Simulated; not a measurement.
# Ca3P2: a jump into a vacancy on the Ca sites

This session takes Ca3P2 and sets out to find the energy that an atom of Ca needs to jump into a neighbouring vacancy.

Computed with an electronic-structure code (DFT PBEsol, scalar-relativistic, plane waves, PAW, unless a step's input says otherwise).

1 further run of the same task is left out (set aside as unsound or not needed).

## (1) The system as given

Symmetry: I4/mmm, No. 139, tetragonal system. The conventional cell has a = 10.484 Å, b = 10.484 Å, c = 10.484 Å, α = 90.00°, β = 90.00°, γ = 90.00°. Ca (site symmetry mmm) has 6 P at 2.62 to 3.71 Å and 8 Ca at 3.71 Å as nearest neighbours. Around Ca (site symmetry 4/mmm) lie 6 P at 2.62 to 3.71 Å and 8 Ca at 3.71 Å. Ca (site symmetry m) is surrounded by 6 P at 2.62 to 3.71 Å and 7 Ca at 3.71 Å. P (site symmetry m2m) has 11 Ca at 3.71 Å as nearest neighbours. Around P (site symmetry 4mm) lie 5 Ca at 2.62 Å. P (site symmetry -4m2) is surrounded by 6 Ca at 2.62 Å.

Structure file:

```xyz
19
Lattice="-5.2422 5.2422 5.2422 5.2422 -5.2422 5.2422 5.2422 5.2422 -5.2422" Properties=species:S:1:pos:R:3 pbc="T T T"
Ca    5.2422    2.6211   -2.6211
Ca    5.2422   -2.6211    2.6211
Ca    0.0000    2.6211    2.6211
Ca    2.6211    0.0000    2.6211
Ca   -2.6211    5.2422    2.6211
Ca    2.6211    5.2422    2.6211
Ca    2.6211    5.2422   -2.6211
Ca    2.6211    2.6211    0.0000
Ca    2.6211    2.6211    5.2422
Ca   -2.6211    2.6211    5.2422
Ca    2.6211   -2.6211    5.2422
P     0.0000    5.2422    0.0000
P     5.2422    0.0000    0.0000
P     0.0000    0.0000    0.0000
P     0.0000    0.0000    5.2422
P     2.6211    2.6211    2.6211
P     2.6211    2.6211   -2.6211
P     2.6211   -2.6211    2.6211
P    -2.6211    2.6211    2.6211
```

It goes back to an entry of the Materials Project, which need not be the stable form.

It is built from the cell relaxed beforehand with the same method (28.81 Å³/atom).

## (2) The vacancy and the jump

The supercell lacks one Ca atom, at fractional position (0.500, 0.750, 0.750), and holds 19 atoms. Atom 8 (Ca), 3.71 Å away, is to jump into the empty site. The cell is fixed.

## (3) Relaxing around the vacancy

Input file input.yaml:

```yaml
crystal:
  lattice:
    - [-5.242183538, 5.242183538, 5.242183538]
    - [5.242183538, -5.242183538, 5.242183538]
    - [5.242183538, 5.242183538, -5.242183538]
  atoms:
    - { symbol: Ca, position: [0.0, 0.25, 0.75] }
    - { symbol: Ca, position: [0.0, 0.75, 0.25] }
    - { symbol: Ca, position: [0.5, 0.25, 0.25] }
    - { symbol: Ca, position: [0.25, 0.5, 0.25] }
    - { symbol: Ca, position: [0.75, 0.0, 0.25] }
    - { symbol: Ca, position: [0.75, 0.5, 0.75] }
    - { symbol: Ca, position: [0.25, 0.0, 0.75] }
    - { symbol: Ca, position: [0.25, 0.25, 0.5] }
    - { symbol: Ca, position: [0.75, 0.75, 0.5] }
    - { symbol: Ca, position: [0.75, 0.25, 0.0] }
    - { symbol: Ca, position: [0.25, 0.75, 0.0] }
    - { symbol: P, position: [0.5, 0.0, 0.5] }
    - { symbol: P, position: [0.0, 0.5, 0.5] }
    - { symbol: P, position: [0.0, 0.0, 0.0] }
    - { symbol: P, position: [0.5, 0.5, 0.0] }
    - { symbol: P, position: [0.5, 0.5, 0.5] }
    - { symbol: P, position: [0.0, 0.0, 0.5] }
    - { symbol: P, position: [0.0, 0.5, 0.0] }
    - { symbol: P, position: [0.5, 0.0, 0.0] }
basis:
  ecutwfc: 420
kpoints:
  mp_grid: { grid: [4, 4, 4] }
hamiltonian:
  xc: pbesol
scf:
  occupations: { method: gaussian, width: 0.05 }
output:
  forces: true
  stress: true
  eigenvalues: true
relax:
  adjacent_minimum: "off"
  f_tol: 0.02
  max_steps: 50
```

On the command line:

```console
$ dft run input.yaml --threads 4 --pin off --max-ram 9216MiB --backend cpu --events-out ev --progress --plain --runs-dir out
```

The program printed (excerpt; [...] marks lines left out):

```text
Warning: output.stress: scf.convergence.dr2_threshold = 1e-7 eV (the SCF's general default) is looser than the 1.9e-9 eV advised for a printed stress (1e-10 eV for each atom of the cell: 19). What an SCF threshold leaves in a stress goes as its square root, and in the free energy as the [...]
Warning: RAYON_NUM_THREADS=4 ignored (pool sized by the plan → 4); use --threads N
[...]
Pseudopotentials: kind: paw
Pseudopotential: Ca, paw, valence charge 10, recommended cutoff 420 eV (normal), Ca.paw
Pseudopotential: P, paw, valence charge 5, recommended cutoff 420 eV (normal), P.paw
Functional definition: PBEsol
[...]
Crystal: 19 atoms, lattice volume = 576.231 Å³
Basis set: ecut = 420 eV, 11297 PW (Γ), exchange–correlation on 128×128×128 points (8 copies of the dense FFT grid, shifted against one another)
[...]
    - { symbol: Ca, position: [0.25731212611121174, 0.20995847718866828, 0.45264635107745654] }
    - { symbol: Ca, position: [0.7426878738887882, 0.6953342249662448, 0.45264635107745654] }
    - { symbol: Ca, position: [0.7426878738887882, 0.29004152281133155, 0.047353648922543484] }
    - { symbol: Ca, position: [0.25731212611121174, 0.8046657750337552, 0.0473536489225434] }
    - { symbol: P, position: [0.5000000000000001, 0.0538036259043085, 0.4461963740956916] }
    - { symbol: P, position: [-0.10760725180861698, 0.4461963740956915, 0.4461963740956915] }
    - { symbol: P, position: [0.10760725180861698, 0.05380362590430849, 0.05380362590430849] }
    - { symbol: P, position: [0.5000000000000001, 0.4461963740956916, 0.0538036259043085] }
    - { symbol: P, position: [0.5, 0.5365130914585309, 0.5365130914585309] }
    - { symbol: P, position: [0.0, 0.0, 0.5] }
    - { symbol: P, position: [0.0, 0.5, 0.0] }
    - { symbol: P, position: [0.5, -0.03651309145853088, -0.03651309145853088] }
```

Wall time 3.3 min (4 threads of Arm Neoverse V2, shared host); peak memory 1.7 GiB.

The steps of the relaxation:

| step | energy from step 1 (eV/cell) | largest force component (eV/Å) |
| --- | --- | --- |
| 1 | 0.0000 | 0.4872 |
| 2 | -0.5088 | 0.3620 |
| 3 | -0.5878 | 0.0873 |
| 4 | -0.5916 | 0.0169 |
| 5 | -0.5916 | 0.0169 |
| 6 | -0.5922 | 0.0175 |
| 7 | -0.5931 | 0.0220 |
| 8 | -0.6280 | 0.0864 |
| 9 | -0.8859 | 0.2340 |
| 10 | -1.7165 | 0.3721 |
| 11 | -2.3874 | 0.1891 |
| 12 | -2.3956 | 0.2230 |
| 13 | -2.4611 | 0.0216 |
| 14 | -2.4611 | 0.0213 |
| 15 | -2.4617 | 0.0028 |

Step 1 is the start.

## (4) The atom set half-way, relaxed in that symmetry

input.yaml: that of step 3 with these lines changed.

```diff
@@ -13,3 +13,3 @@
     - { symbol: Ca, position: [0.25, 0.0, 0.75] }
-    - { symbol: Ca, position: [0.25, 0.25, 0.5] }
+    - { symbol: Ca, position: [0.375, 0.5, 0.625] }
     - { symbol: Ca, position: [0.75, 0.75, 0.5] }
@@ -40,2 +40,3 @@
   f_tol: 0.02
-  max_steps: 50
+  max_steps: 60
+  escape_saddle: false
```

On the command line:

```console
$ dft run input.yaml --threads 4 --pin off --max-ram 9216MiB --backend cpu --events-out ev --progress --plain --runs-dir out
```

The program printed:

```text
Warning: output.stress: scf.convergence.dr2_threshold = 1e-7 eV (the SCF's general default) is looser than the 1.9e-9 eV advised for a printed stress (1e-10 eV for each atom of the cell: 19). What an SCF threshold leaves in a stress goes as its square root, and in the free energy as the threshold itself, and one threshold admits the most on a small cell: of the crystals measured, under no hybrid functional and no lock of the moments, on runs that ended without the residual-converged pass, on stresses that held no estimate of that error, the worst erred by over 100 MPa in a component at 1e-7 eV an atom and by under 5 at 1e-10. Every solve of this run answers to scf.convergence.dr2_threshold, and the tensor of one is reported: a single SCF on the reported geometry and on this run's grids (its basis.xc_grid and basis.ecutrho_ratio typed), with scf.convergence.dr2_threshold at 1.9e-9 eV or tighter, prints it and tightens no other solve. Else set scf.convergence.dr2_threshold to 1.9e-9 eV or tighter. The threshold is an SCF's pass mark: one that does not reach it within its budget of iterations ends unconverged, or closes short of it on a stop that the run arms, and scf.convergence.dr2_threshold's page says what that costs each kind of run
Warning: RAYON_NUM_THREADS=4 ignored (pool sized by the plan → 4); use --threads N
Engine: dft, aarch64-unknown-linux-gnu
[... 4 set-up lines as earlier in the session ...]
  exchange = pbesol_x
  correlation = pbesol_c
Crystal: 19 atoms, lattice volume = 576.231 Å³
Basis set: ecut = 420 eV, 11297 PW (Γ), exchange–correlation on 128×128×128 points (8 copies of the dense FFT grid, shifted against one another)
Bands: 94, of which v1, the nominal top of the filled ones, is band 75 counted from 1 (74 counted from 0)
Symmetry: 4 space group operations
Space group: Fmm2 (ITA 42), of the structure as read, at distance tolerance 8.3e-5 Å
k-points: 18 of 64 (time reversal used)
Non-local potential: Ca, projectors of the file, l = 0: 3, l = 1: 2, l = 2: 2
Non-local potential: P, projectors of the file, l = 0: 2, l = 1: 2, l = 2: 2
PAW form: soft (Blöchl's): semilocal exchange-correlation on the pseudo side does not see the compensation charge
PAW frozen core: Ca, regenerated for the run's functional, and the local potential with it (the file was generated under x = pbe(κ = 0.804, μ = 0.2195149727645171), c = pbe(β = 0.06672455060314922))
PAW frozen core: P, regenerated for the run's functional, and the local potential with it (the file was generated under x = pbe(κ = 0.804, μ = 0.2195149727645171), c = pbe(β = 0.06672455060314922))
PAW one-centre angular grid: Ca, 110 points (default); XC on 64 Gauss nodes
PAW one-centre angular grid: P, 110 points (default); XC on 64 Gauss nodes
Initial density: superposition of atomic densities (neutral atoms: chi_scale 0, normalization atom), corrected by the library's trained network
Initial wavefunctions: pseudopotential atomic-orbital guess
Functional: x = pbesol(κ = 0.804, μ = 0.12345679012345678), c = pbesol(β = 0.046)
SCF iter   1: F=—  HF=-25657.280296 eV  |F-HF|=—  |Δ(HF+E_count)|=         —  Δρ=6.11e-3  dr2=6.94e-1  ethr=1.77e-3  ⟨swp⟩=11.5  Hψ=10256  notcnv=0  defer=134
preconditioner: auto → Kerker (q_TF=auto, 2.180 Å⁻¹)  [metal: Δε(μ)=0.025 eV  Ē_g=5.418 eV  σ=0.050 eV  W_gap=0.27  n_scr=86 (ndim 8)  ℏωp=12.2 eV  f_vac=0.010  D(μ)=11.30/eV (n_scr^D=54)]
SCF iter   2: F=—  HF=-25657.185156 eV  |F-HF|=—  |Δ(HF+E_count)|=   9.51e-2  Δρ=3.09e-3  dr2=1.91e-1  ethr=4.63e-4  ⟨swp⟩=1.9  Hψ=2110  notcnv=0  defer=189
SCF iter   3: F=—  HF=-25657.153845 eV  |F-HF|=—  |Δ(HF+E_count)|=   3.13e-2  Δρ=8.02e-4  dr2=8.12e-3  ethr=1.27e-4  ⟨swp⟩=2.1  Hψ=2014  notcnv=0  defer=214
SCF iter   4: F=—  HF=-25657.152636 eV  |F-HF|=—  |Δ(HF+E_count)|=   1.21e-3  Δρ=3.87e-4  dr2=3.62e-3  ethr=5.41e-6  ⟨swp⟩=2.0  Hψ=2858  notcnv=0  defer=225
SCF iter   5: F=—  HF=-25657.152334 eV  |F-HF|=—  |Δ(HF+E_count)|=   3.02e-4  Δρ=1.25e-4  dr2=3.54e-4  ethr=2.42e-6  ⟨swp⟩=2.0  Hψ=1919  notcnv=0  defer=225
SCF iter   6: F=—  HF=-25657.152305 eV  |F-HF|=—  |Δ(HF+E_count)|=   2.89e-5  Δρ=5.75e-5  dr2=6.29e-5  ethr=2.36e-7  ⟨swp⟩=2.2  Hψ=2691  notcnv=0  defer=225
SCF iter   7: F=-25657.152297 eV  HF=-25657.152299 eV  |F-HF|=1.63e-6  |Δ(HF+E_count)|=   6.46e-6  Δρ=1.94e-5  dr2=5.54e-6  ethr=6.67e-9  ⟨swp⟩=17.2  Hψ=11691  notcnv=0
SCF 1 converged in 7 iterations: F = -25657.152297 eV  dr2 = 5.54e-6
relax step   1: F+E_penalty+E_count = -25657.15229727 eV  Δ(F+E_penalty+E_count) = +0.000e0 eV  max|allowed force component| = 1.358e1 eV/Å  Δτ_max = 0.0000 Å  (7 SCF iters, dr2 threshold 1.00e-5 eV, accepted)
[... from here on, the SCF cycles and remarks between the steps are left out ...]
relax step   2: F+E_penalty+E_count = -25660.87547602 eV  Δ(F+E_penalty+E_count) = -3.723e0 eV  max|allowed force component| = 5.487e0 eV/Å  Δτ_max = 0.1946 Å  (6 SCF iters, dr2 threshold 1.00e-4 eV, accepted)
relax step   3: F+E_penalty+E_count = -25662.13055986 eV  Δ(F+E_penalty+E_count) = -1.255e0 eV  max|allowed force component| = 2.576e0 eV/Å  Δτ_max = 0.1946 Å  (6 SCF iters, dr2 threshold 1.00e-4 eV, accepted)
relax step   4: F+E_penalty+E_count = -25662.94043395 eV  Δ(F+E_penalty+E_count) = -8.099e-1 eV  max|allowed force component| = 1.634e0 eV/Å  Δτ_max = 0.2000 Å  (6 SCF iters, dr2 threshold 1.00e-4 eV, accepted)
relax step   5: F+E_penalty+E_count = -25663.55581494 eV  Δ(F+E_penalty+E_count) = -6.154e-1 eV  max|allowed force component| = 5.708e-1 eV/Å  Δτ_max = 0.1945 Å  (6 SCF iters, dr2 threshold 1.00e-4 eV, accepted)
relax step   6: F+E_penalty+E_count = -25664.21442501 eV  Δ(F+E_penalty+E_count) = -6.586e-1 eV  max|allowed force component| = 3.805e-1 eV/Å  Δτ_max = 0.2000 Å  (7 SCF iters, dr2 threshold 3.98e-5 eV, accepted)
relax step   7: F+E_penalty+E_count = -25664.74415725 eV  Δ(F+E_penalty+E_count) = -5.297e-1 eV  max|allowed force component| = 5.270e-1 eV/Å  Δτ_max = 0.1953 Å  (8 SCF iters, dr2 threshold 1.77e-5 eV, accepted)
relax step   8: F+E_penalty+E_count = -25665.19321531 eV  Δ(F+E_penalty+E_count) = -4.491e-1 eV  max|allowed force component| = 5.155e-1 eV/Å  Δτ_max = 0.2000 Å  (8 SCF iters, dr2 threshold 1.00e-4 eV, accepted)
relax step   9: F+E_penalty+E_count = -25665.46310667 eV  Δ(F+E_penalty+E_count) = -2.699e-1 eV  max|allowed force component| = 2.199e-1 eV/Å  Δτ_max = 0.1949 Å  (7 SCF iters, dr2 threshold 1.00e-4 eV, accepted)
relax step  10: F+E_penalty+E_count = -25665.49668990 eV  Δ(F+E_penalty+E_count) = -3.358e-2 eV  max|allowed force component| = 2.045e-1 eV/Å  Δτ_max = 0.1943 Å  (8 SCF iters, dr2 threshold 8.79e-6 eV, accepted)
relax step  11: F+E_penalty+E_count = -25665.56447483 eV  Δ(F+E_penalty+E_count) = -6.778e-2 eV  max|allowed force component| = 1.685e-1 eV/Å  Δτ_max = 0.1273 Å  (9 SCF iters, dr2 threshold 7.61e-6 eV, accepted)
relax step  12: F+E_penalty+E_count = -25665.74664651 eV  Δ(F+E_penalty+E_count) = -1.822e-1 eV  max|allowed force component| = 7.212e-1 eV/Å  Δτ_max = 0.1955 Å  (9 SCF iters, dr2 threshold 1.93e-5 eV, accepted)
relax step  13: F+E_penalty+E_count = -25666.21243960 eV  Δ(F+E_penalty+E_count) = -4.658e-1 eV  max|allowed force component| = 1.073e0 eV/Å  Δτ_max = 0.1954 Å  (5 SCF iters, dr2 threshold 1.00e-4 eV, accepted)
relax step  14: F+E_penalty+E_count = -25666.50562742 eV  Δ(F+E_penalty+E_count) = -2.932e-1 eV  max|allowed force component| = 1.489e-1 eV/Å  Δτ_max = 0.1948 Å  (5 SCF iters, dr2 threshold 1.00e-4 eV, accepted)
relax step  15: F+E_penalty+E_count = -25666.48826138 eV  Δ(F+E_penalty+E_count) = +1.737e-2 eV  max|allowed force component| = 2.710e-1 eV/Å  Δτ_max = 0.0967 Å  (6 SCF iters, dr2 threshold 1.39e-6 eV, rejected (line search))
relax step  16: F+E_penalty+E_count = -25666.51970454 eV  Δ(F+E_penalty+E_count) = -1.408e-2 eV  max|allowed force component| = 1.550e-2 eV/Å  Δτ_max = 0.0483 Å  (7 SCF iters, accepted)
SCF converged after 7 iterations
Free energy (F): -25666.519705 eV
Harris-Foulkes:  -25666.519705 eV  (|F-HF|=2.90e-9)
Internal energy: -25666.519705 eV  (E = F + TS)
E sigma→0 (E₀):  -25666.519705 eV
Fermi energy:    5.180264 eV
--- Per-component energies (eV) ---
  E_band       = -1790.297002
  E_kinetic    = 3612.958134
  E_local      = -10791.087553  (includes V_loc(G=0)·N_el)
  E_nonlocal   = 984.557258
  E_hartree    = 3766.706000
  E_xc         = -1979.473973
  E_vxc        = -2355.449490  (∫ρ·V_xc dr)
  E_paw        = -13638.049394  (= ΣΔE_a)
  E_vpaw       = -774.686426  (= ΣTr[D̂ρ^β])
  E_aug_tail   = -0.000041  (compensation charges beyond the density's cutoff)
  E_ewald      = -7623.805641
  E_core_change = 1.675506  (= ΣΔE_core)
  E_smearing   = -0.000000  (= −TS)
  E_closure    = -0.000000  (closes the sum)
  Σ components = -25666.519705   (vs F -25666.519705, Δ=0.00e0)
--- Forces (eV/Å), atoms counted from 1 ---
  atom   1  Ca    -0.00355273    -0.00000000     0.00993040
  atom   2  Ca    -0.01474355     0.00000000    -0.00306706
  atom   3  Ca    -0.00379864     0.00000000    -0.00603960
  atom   4  Ca     0.00234209    -0.01396775    -0.00234209
  atom   5  Ca    -0.00020415    -0.00000000     0.00020415
  atom   6  Ca     0.00234209     0.01396775    -0.00234209
  atom   7  Ca    -0.00020415    -0.00000000     0.00020415
  atom   8  Ca    -0.00677789     0.00000000     0.00677789
  atom   9  Ca     0.00603960     0.00000000     0.00379864
  atom  10  Ca     0.00306706     0.00000000     0.01474355
  atom  11  Ca    -0.00993040     0.00000000     0.00355273
  atom  12  P      0.00547467     0.00000000    -0.00547467
  atom  13  P      0.01039337    -0.00181147    -0.01039337
  atom  14  P      0.00547467     0.00000000    -0.00547467
  atom  15  P      0.01039337     0.00181147    -0.01039337
  atom  16  P     -0.01551124     0.00000000     0.01551124
  atom  17  P      0.01037663    -0.00000000    -0.00056686
  atom  18  P     -0.00190433     0.00000000     0.00190433
  atom  19  P      0.00056686    -0.00000000    -0.01037663
  max |Σ_I F_I| component: 1.57e-4 eV/Å
--- Stress (GPa, compression-positive) ---
       -1.284310       0.000000      -1.665203
        0.000000      -0.747959       0.000000
       -1.665203      -0.000000      -1.284310
  P = ⅓ Tr σ = -1.1055 GPa (-11.055 kbar)
--- Band table (eV; the first three rows and the last of 18) ---
  k-point 0: bands = ["-36.2400", "-35.8528", "-35.8472", "-35.8133", "-35.8126", "-35.3450", "-35.3412", "-35.3246", "-35.3227", "-35.2450", "-35.2448", "-17.4418", "-17.3097", "-17.2248", "-17.0496", "-17.0369", "-17.0146", "-16.9888", "-16.9790", "-16.9688", "-16.9685", "-16.9643", "-16.9390", "-16.9038", "-16.8867", "-16.8686", "-16.7314", "-16.7108", "-16.5782", "-16.5731", "-16.4929", "-16.4767", "-16.4686", "-16.4578", "-16.4183", "-16.4164", "-16.4047", "-16.4011", "-16.3839", "-16.3443", "-16.3230", "-16.3093", "-16.2928", "-16.2765", "-6.0166", "-4.3021", "-3.7121", "-3.3788", "-3.3566", "-3.2294", "-3.1991", "-2.8633", "1.6971", "1.7690", "1.9479", "2.1552", "2.2676", "2.5559", "2.5918", "3.1965", "3.2146", "3.6423", "3.6581", "3.7032", "3.8407", "3.8484", "3.9947", "4.0185", "4.0940", "4.2405", "4.2564", "4.3351", "4.4355", "4.5637", "4.6172", "5.9165", "6.0389", "6.4416", "6.7151", "6.7497", "6.8710", "6.8917", "6.9470", "6.9726", "7.0677", "7.1854", "7.3410", "7.4584", "7.4984", "7.5393", "7.5987", "7.6195", "7.8238", "7.8501"]
[... 3 lines left out ...]
--- Relaxed structure (16 steps of the walk, 15 accepted, 0 SCFs on fresh bases) ---
  F+E_penalty+E_count = -25666.51970454 eV   max|allowed force component| = 1.550e-2 eV/Å
  atoms:
    - { symbol: Ca, position: [-0.06958517533948083, 0.1743134350904253, 0.7438986104299062] }
    - { symbol: Ca, position: [-0.013628990427433957, 0.7492104753891348, 0.26283946581656864] }
    - { symbol: Ca, position: [0.47643225484112905, 0.23110592876214578, 0.2546736739210167] }
    - { symbol: Ca, position: [0.3031864212618858, 0.5, 0.21571043065684797] }
    - { symbol: Ca, position: [0.7430015151934074, 0.0, 0.2569984848065926] }
    - { symbol: Ca, position: [0.7842895693431522, 0.5, 0.6968135787381143] }
    - { symbol: Ca, position: [0.2430015151934073, 0.0, 0.7569984848065927] }
    - { symbol: Ca, position: [0.30528284672990363, 0.49999999999999994, 0.6947171532700963] }
    - { symbol: Ca, position: [0.7453263260789835, 0.7688940712378545, 0.523567745158871] }
    - { symbol: Ca, position: [0.7371605341834313, 0.2507895246108651, 0.013628990427433957] }
    - { symbol: Ca, position: [0.2561013895700937, 0.8256865649095746, 0.06958517533948083] }
    - { symbol: P, position: [0.554451338151473, 0.0, 0.44554866184852704] }
    - { symbol: P, position: [-0.15551307464817513, 0.5, 0.3770364015630652] }
    - { symbol: P, position: [0.054451338151472954, 0.0, -0.054451338151472954] }
    - { symbol: P, position: [0.6229635984369347, 0.49999999999999994, 0.15551307464817513] }
    - { symbol: P, position: [0.4818562855610979, 0.5, 0.5181437144389021] }
    - { symbol: P, position: [0.06781200743033475, 0.08856293158040399, 0.5207509241500692] }
    - { symbol: P, position: [0.009161224438452131, 0.5, -0.009161224438452159] }
    - { symbol: P, position: [0.4792490758499307, -0.08856293158040399, -0.06781200743033472] }
```

It took 7.3 min on 4 threads of Arm Neoverse V2, shared host; peak memory 1.7 GiB.

Relaxation path:

```csv
step,E - E(step 1) (eV/cell),largest force component (eV/Å)
1,0.0000,13.5800
2,-3.7232,5.4871
3,-4.9783,2.5757
4,-5.7881,1.6339
5,-6.4035,0.5708
6,-7.0621,0.3805
7,-7.5919,0.5270
8,-8.0409,0.5155
9,-8.3108,0.2199
10,-8.3444,0.2045
11,-8.4122,0.1685
12,-8.5943,0.7212
13,-9.0601,1.0733
14,-9.3533,0.1489
15,-9.3360,0.2710
16,-9.3674,0.0155
```

Step 1 is the start. Step 15 was tried and not accepted.

## (5) Relaxing the state after the jump

input.yaml: that of step 4 with these lines changed.

```diff
@@ -13,3 +13,3 @@
     - { symbol: Ca, position: [0.25, 0.0, 0.75] }
-    - { symbol: Ca, position: [0.375, 0.5, 0.625] }
+    - { symbol: Ca, position: [0.5, 0.75, 0.75] }
     - { symbol: Ca, position: [0.75, 0.75, 0.5] }
@@ -40,3 +40,2 @@
   f_tol: 0.02
-  max_steps: 60
-  escape_saddle: false
+  max_steps: 50
```

On the command line:

```console
$ dft run input.yaml --threads 4 --pin off --max-ram 9216MiB --backend cpu --events-out ev --progress --plain --runs-dir out
```

The program printed (excerpt; [...] marks lines left out):

```text
Warning: output.stress: scf.convergence.dr2_threshold = 1e-7 eV (the SCF's general default) is looser than the 1.9e-9 eV advised for a printed stress (1e-10 eV for each atom of the cell: 19). What an SCF threshold leaves in a stress goes as its square root, and in the free energy as the [...]
Warning: RAYON_NUM_THREADS=4 ignored (pool sized by the plan → 4); use --threads N
[...]
[... 3 set-up lines as earlier in the session ...]
[...]
    - { symbol: Ca, position: [0.24999999999999994, 0.75, 0.0] }
    - { symbol: P, position: [0.5538020854495875, -0.05380208544958744, 0.5000000000000001] }
    - { symbol: P, position: [-0.05380208544958744, 0.5538020854495875, 0.5000000000000001] }
    - { symbol: P, position: [-0.05380208544958742, -0.05380208544958743, -0.10760417089917484] }
    - { symbol: P, position: [0.5538020854495874, 0.5538020854495874, 0.10760417089917484] }
    - { symbol: P, position: [0.4634911513035195, 0.4634911513035195, 0.5] }
    - { symbol: P, position: [0.036508848696480495, 0.036508848696480495, 0.5] }
    - { symbol: P, position: [0.0, 0.5, 0.0] }
    - { symbol: P, position: [0.5, 0.0, 0.0] }
```

It took 3.2 min on 4 threads of Arm Neoverse V2, shared host; peak memory 1.7 GiB.

Relaxation path:

```csv
step,energy from step 1 (eV/cell),largest force component (eV/Å)
1,0.0000,0.4872
2,-0.5088,0.3621
3,-0.5878,0.0873
4,-0.5916,0.0169
5,-0.5916,0.0170
6,-0.5922,0.0175
7,-0.5931,0.0220
8,-0.6281,0.0863
9,-0.8859,0.2343
10,-1.7138,0.3725
11,-2.3860,0.1901
12,-2.3932,0.2272
13,-2.4611,0.0221
14,-2.4611,0.0218
15,-2.4617,0.0029
```

Step 1 is the start.

(Continued in part 2 of 3.)
